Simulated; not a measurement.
# RbBa3: a listed cell, distorted in several ways

How do energy, forces, pressure and gap of RbBa3 change under further strains and shifts, swapped elements, distortions that keep the symmetry, other functionals? Each case is one self-consistent run.

Computed with an electronic-structure code (DFT PBE, scalar-relativistic, plane waves, PAW, unless a step's input says otherwise).

## (1) The structure to begin with

The structure is cubic, space group Fm-3m (No. 225). The conventional cell has a = 10.362 Å, b = 10.362 Å, c = 10.362 Å, α = 90.00°, β = 90.00°, γ = 90.00°. Around Rb (site symmetry m-3m) lie 8 Ba at 4.49 Å. Around Ba (site symmetry -43m) lie 4 Rb at 4.49 Å and 4 Ba at 4.49 Å. Around Ba (site symmetry m-3m) lie 8 Ba at 4.49 Å.

As a file:

```cif
data_structure
_symmetry_space_group_name_H-M 'Fm-3m'
_symmetry_Int_Tables_number 225
_cell_length_a 10.3623
_cell_length_b 10.3623
_cell_length_c 10.3623
_cell_angle_alpha 90.000
_cell_angle_beta 90.000
_cell_angle_gamma 90.000
_cell_volume 1112.68
loop_
_atom_site_label
_atom_site_type_symbol
_atom_site_symmetry_multiplicity
_atom_site_Wyckoff_symbol
_atom_site_fract_x
_atom_site_fract_y
_atom_site_fract_z
_atom_site_occupancy
Rb1 Rb 4 a 0.00000 0.00000 0.00000 1
Ba1 Ba 8 c 0.25000 0.75000 0.75000 1
Ba2 Ba 4 b 0.50000 0.00000 0.00000 1
```

The structure comes from the Materials Project (structure only).

## (2) Another functional, on a distorted cell: LDA

The change: strain xx, yy, zz, yz, xz, xy = +4.6, +4.6, +4.6, +0.0, +0.0, +0.0 %.

input.yaml

```yaml
crystal:
  lattice:
    - [0.0, 5.4212497227, 5.4212497227]
    - [5.4212497227, 0.0, 5.4212497227]
    - [5.4212497227, 5.4212497227, 0.0]
  atoms:
    - { symbol: Rb, position: [0.0, 0.0, 0.0] }
    - { symbol: Ba, position: [0.25, 0.25, 0.25] }
    - { symbol: Ba, position: [0.75, 0.75, 0.75] }
    - { symbol: Ba, position: [0.5, 0.5, 0.5] }
basis:
  ecutwfc: 420
kpoints:
  mp_grid: { grid: [8, 8, 8] }
hamiltonian:
  xc: lda
scf:
  occupations: { method: gaussian, width: 0.1 }
output:
  forces: true
  stress: true
  eigenvalues: true
```

Output, cut to the lines that bear on the results:

```text
Warning: RAYON_NUM_THREADS=1 ignored (pool sized by the plan → 1); use --threads N
[...]
Pseudopotentials: kind: paw
Pseudopotential: Rb, paw, valence charge 9, recommended cutoff 420 eV (normal), Rb.paw
Pseudopotential: Ba, paw, valence charge 10, recommended cutoff 420 eV (normal), Ba.paw
Functional definition: SPW92
[...]
Crystal: 4 atoms, lattice volume = 318.661 Å³
Basis set: ecut = 420 eV, 6231 PW (Γ)
Bands: 24, of which v1, the nominal top of the filled ones, is band 20 counted from 1 (19 counted from 0)
Symmetry: 48 space group operations
Space group: Fm-3m (ITA 225), of the structure as read, at distance tolerance 6.8e-5 Å
k-points: 29 of 512
[...]
SCF iter   1: F=—  HF=-20508.440180 eV  |F-HF|=—  |Δ(HF+E_count)|=         —  Δρ=3.13e-3  dr2=2.22e-2  ethr=1.77e-3  ⟨swp⟩=9.8  Hψ=3953  notcnv=0
[...]
SCF iter   7: F=-20508.440768 eV  HF=-20508.440768 eV  |F-HF|=3.10e-9  |Δ(HF+E_count)|=   2.50e-8  Δρ=9.79e-7  dr2=8.81e-9  ethr=2.56e-10  ⟨swp⟩=8.6  Hψ=3677  notcnv=0
[...]
SCF converged after 7 iterations
Free energy (F): -20508.440768 eV
[...]
E sigma→0 (E₀):  -20508.421025 eV
Entropy (-TS):   -0.039485 eV (-9.871 meV/atom)
Fermi energy:    3.572239 eV
[...]
--- Forces (eV/Å), atoms counted from 1 ---
  atom   1  Rb     0.00000000    -0.00000000     0.00000000
  atom   2  Ba     0.00000000     0.00000000     0.00000000
  atom   3  Ba     0.00000000     0.00000000    -0.00000000
  atom   4  Ba     0.00000000    -0.00000000    -0.00000000
[...]
--- Stress (GPa, compression-positive) ---
       -1.498915      -0.000000       0.000000
        0.000000      -1.498915       0.000000
       -0.000000       0.000000      -1.498915
  P = ⅓ Tr σ = -1.4989 GPa (-14.989 kbar)
--- Band table (eV; the first three rows and the last of 29) ---
  k-point 0: bands = ["-26.0102", "-26.0072", "-25.8621", "-24.5109", "-11.0839", "-11.0839", "-11.0839", "-11.0785", "-11.0785", "-11.0785", "-10.9182", "-10.9182", "-10.9182", "-8.6131", "-8.6131", "-8.6131", "1.0776", "3.4973", "3.4973", "3.9298", "3.9298", "3.9298", "4.1531", "4.1531"]
[...]
```

It took 12 s on 1 thread of an Arm CPU, shared host; peak memory 0.52 GiB.

## (3) A distortion of lower symmetry

Against the listed cell: strain xx, yy, zz, yz, xz, xy = -0.4, +1.9, +1.5, +2.0, +0.0, +0.0 %; atoms moved by 0.10 Å root mean square, at most 0.13 Å.

input.yaml

```yaml
crystal:
  lattice:
    - [0.0, 5.3808367137, 5.360889267]
    - [5.1617774803, 0.1036231, 5.257266167]
    - [5.1617774803, 5.2772136137, 0.1036231]
  atoms:
    - { symbol: Rb, position: [0.0127090314, -0.0127090314, -0.0127090314] }
    - { symbol: Ba, position: [0.2370724088, 0.2629275912, 0.2629275912] }
    - { symbol: Ba, position: [0.754791782, 0.745208218, 0.745208218] }
    - { symbol: Ba, position: [0.4954267779, 0.5045732221, 0.5045732221] }
basis:
  ecutwfc: 420
kpoints:
  mp_grid: { grid: [6, 6, 6] }
hamiltonian:
  xc: pbe
scf:
  occupations: { method: gaussian, width: 0.1 }
output:
  forces: true
  stress: true
  eigenvalues: true
  populations: true
```

Output, cut to the lines that bear on the results:

```text
Warning: RAYON_NUM_THREADS=1 ignored (pool sized by the plan → 1); use --threads N
[...]
Pseudopotentials: kind: paw
Pseudopotential: Rb, paw, valence charge 9, recommended cutoff 420 eV (normal), Rb.paw
Pseudopotential: Ba, paw, valence charge 10, recommended cutoff 420 eV (normal), Ba.paw
Functional definition: PBE
[...]
Crystal: 4 atoms, lattice volume = 286.303 Å³
Basis set: ecut = 420 eV, 5615 PW (Γ), exchange–correlation on 108×100×100 points (8 copies of the dense FFT grid, shifted against one another)
Bands: 24, of which v1, the nominal top of the filled ones, is band 20 counted from 1 (19 counted from 0)
Symmetry: 2 space group operations
Space group: C2 (ITA 5), of the structure as read, at distance tolerance 6.6e-5 Å
k-points: 68 of 216 (time reversal used)
[...]
SCF converged after 7 iterations
Free energy (F): -21115.396634 eV
[...]
E sigma→0 (E₀):  -21115.374716 eV
Entropy (-TS):   -0.043835 eV (-10.959 meV/atom)
Fermi energy:    4.410591 eV
[...]
--- Forces (eV/Å), atoms counted from 1 ---
  atom   1  Rb     0.16103132    -0.00000000     0.00000000
  atom   2  Ba    -0.15366476     0.00000000     0.00000000
  atom   3  Ba     0.01447364     0.00000000    -0.00000000
  atom   4  Ba    -0.02184209     0.00000000     0.00000000
[...]
--- Stress (GPa, compression-positive) ---
       -0.150024      -0.000000       0.000000
       -0.000000      -0.190537      -0.262102
        0.000000      -0.262102      -0.192594
  P = ⅓ Tr σ = -0.1777 GPa (-1.777 kbar)
--- Band table (eV; the first three rows and the last of 68) ---
[... band rows left out ...]
[...]
--- Löwdin populations: 4 sites ---
  site symbol       q [e]
     0     Rb      9.3420
     1     Ba      9.3830
     2     Ba      9.3885
     3     Ba      9.4450
  spilling = 0.036960 (of n_electrons = 39.000000)
```

It took 46 s on 1 thread of an Arm CPU, shared host; peak memory 0.66 GiB.

Per atom:

| atom | Löwdin electrons |
| --- | --- |
| Rb1 | 9.34 |
| Ba2 | 9.38 |
| Ba3 | 9.39 |
| Ba4 | 9.45 |

The Löwdin counts miss 1.44 of the 39 electrons, which the atomic orbitals do not span, so they are no charges.

## (4) A distortion that keeps the symmetry

Against the listed cell: strain xx, yy, zz, yz, xz, xy = +2.4, +2.4, +2.4, +0.0, +0.0, +0.0 %.

input.yaml

```yaml
crystal:
  lattice:
    - [0.0, 5.3055545316, 5.3055545316]
    - [5.3055545316, 0.0, 5.3055545316]
    - [5.3055545316, 5.3055545316, 0.0]
  atoms:
    - { symbol: Rb, position: [0.0, 0.0, 0.0] }
    - { symbol: Ba, position: [0.25, 0.25, 0.25] }
    - { symbol: Ba, position: [0.75, 0.75, 0.75] }
    - { symbol: Ba, position: [0.5, 0.5, 0.5] }
basis:
  ecutwfc: 420
kpoints:
  mp_grid: { grid: [8, 8, 8] }
hamiltonian:
  xc: pbe
scf:
  occupations: { method: gaussian, width: 0.1 }
output:
  forces: true
  stress: true
  eigenvalues: true
```

Output, cut to the lines that bear on the results:

```text
Warning: RAYON_NUM_THREADS=1 ignored (pool sized by the plan → 1); use --threads N
[...]
Pseudopotentials: kind: paw
Pseudopotential: Rb, paw, valence charge 9, recommended cutoff 420 eV (normal), Rb.paw
Pseudopotential: Ba, paw, valence charge 10, recommended cutoff 420 eV (normal), Ba.paw
Functional definition: PBE
[...]
Crystal: 4 atoms, lattice volume = 298.691 Å³
Basis set: ecut = 420 eV, 5817 PW (Γ), exchange–correlation on 108×108×108 points (8 copies of the dense FFT grid, shifted against one another)
Bands: 24, of which v1, the nominal top of the filled ones, is band 20 counted from 1 (19 counted from 0)
Symmetry: 48 space group operations
Space group: Fm-3m (ITA 225), of the structure as read, at distance tolerance 6.7e-5 Å
k-points: 29 of 512
[...]
SCF iter   1: F=—  HF=-21115.405621 eV  |F-HF|=—  |Δ(HF+E_count)|=         —  Δρ=9.35e-4  dr2=2.40e-3  ethr=1.77e-3  ⟨swp⟩=9.2  Hψ=3869  notcnv=0
[...]
SCF iter   6: F=-21115.408428 eV  HF=-21115.408428 eV  |F-HF|=3.80e-8  |Δ(HF+E_count)|=   1.29e-8  Δρ=4.79e-6  dr2=8.23e-8  ethr=2.56e-10  ⟨swp⟩=9.8  Hψ=4000  notcnv=0
[...]
SCF converged after 6 iterations
Free energy (F): -21115.408428 eV
[...]
E sigma→0 (E₀):  -21115.388210 eV
Entropy (-TS):   -0.040436 eV (-10.109 meV/atom)
Fermi energy:    4.161521 eV
[...]
--- Forces (eV/Å), atoms counted from 1 ---
  atom   1  Rb    -0.00000000    -0.00000000    -0.00000000
  atom   2  Ba    -0.00000000     0.00000000    -0.00000000
  atom   3  Ba    -0.00000000     0.00000000    -0.00000000
  atom   4  Ba     0.00000000     0.00000000    -0.00000000
[...]
--- Stress (GPa, compression-positive) ---
       -0.442311       0.000000      -0.000000
       -0.000000      -0.442311       0.000000
       -0.000000      -0.000000      -0.442311
  P = ⅓ Tr σ = -0.4423 GPa (-4.423 kbar)
--- Band table (eV; the first three rows and the last of 29) ---
[... band rows left out ...]
[...]
```

It took 11 s on 1 thread of an Arm CPU, shared host; peak memory 0.55 GiB.

## (5) A distortion that keeps the symmetry

What differs from the listed cell: strain xx, yy, zz, yz, xz, xy = -3.1, -3.1, -3.1, +0.0, +0.0, +0.0 %.

input.yaml, as its differences from that of step 4:

```diff
@@ -2,5 +2,5 @@
   lattice:
-    - [0.0, 5.3055545316, 5.3055545316]
-    - [5.3055545316, 0.0, 5.3055545316]
-    - [5.3055545316, 5.3055545316, 0.0]
+    - [0.0, 5.0217308607, 5.0217308607]
+    - [5.0217308607, 0.0, 5.0217308607]
+    - [5.0217308607, 5.0217308607, 0.0]
   atoms:
```

Output, cut to the lines that bear on the results:

```text
Warning: RAYON_NUM_THREADS=1 ignored (pool sized by the plan → 1); use --threads N
[...]
Pseudopotentials: kind: paw
Pseudopotential: Rb, paw, valence charge 9, recommended cutoff 420 eV (normal), Rb.paw
Pseudopotential: Ba, paw, valence charge 10, recommended cutoff 420 eV (normal), Ba.paw
Functional definition: PBE
[...]
Crystal: 4 atoms, lattice volume = 253.274 Å³
Basis set: ecut = 420 eV, 4957 PW (Γ), exchange–correlation on 96×96×96 points (8 copies of the dense FFT grid, shifted against one another)
Bands: 24, of which v1, the nominal top of the filled ones, is band 20 counted from 1 (19 counted from 0)
Symmetry: 48 space group operations
Space group: Fm-3m (ITA 225), of the structure as read, at distance tolerance 6.3e-5 Å
k-points: 29 of 512
[...]
SCF iter   1: F=—  HF=-21115.394004 eV  |F-HF|=—  |Δ(HF+E_count)|=         —  Δρ=9.43e-4  dr2=2.17e-3  ethr=1.77e-3  ⟨swp⟩=8.6  Hψ=3848  notcnv=0
[...]
SCF iter   7: F=-21115.395383 eV  HF=-21115.395383 eV  |F-HF|=4.75e-9  |Δ(HF+E_count)|=   7.37e-8  Δρ=2.20e-6  dr2=1.07e-8  ethr=2.56e-10  ⟨swp⟩=8.6  Hψ=3712  notcnv=0
[...]
SCF converged after 7 iterations
Free energy (F): -21115.395383 eV
[...]
E sigma→0 (E₀):  -21115.377388 eV
Entropy (-TS):   -0.035989 eV (-8.997 meV/atom)
Fermi energy:    5.220087 eV
[...]
--- Forces (eV/Å), atoms counted from 1 ---
  atom   1  Rb    -0.00000000     0.00000000     0.00000000
  atom   2  Ba     0.00000000    -0.00000000     0.00000000
  atom   3  Ba     0.00000000     0.00000000     0.00000000
  atom   4  Ba     0.00000000    -0.00000000     0.00000000
[...]
--- Stress (GPa, compression-positive) ---
        0.656414       0.000000       0.000000
        0.000000       0.656414       0.000000
        0.000000       0.000000       0.656414
  P = ⅓ Tr σ = 0.6564 GPa (6.564 kbar)
--- Band table (eV; the first three rows and the last of 29) ---
[... band rows left out ...]
[...]
```

It took 8.7 s on 1 thread of an Arm CPU, shared host; peak memory 0.49 GiB.

(Part 1 of 2 ends here.)
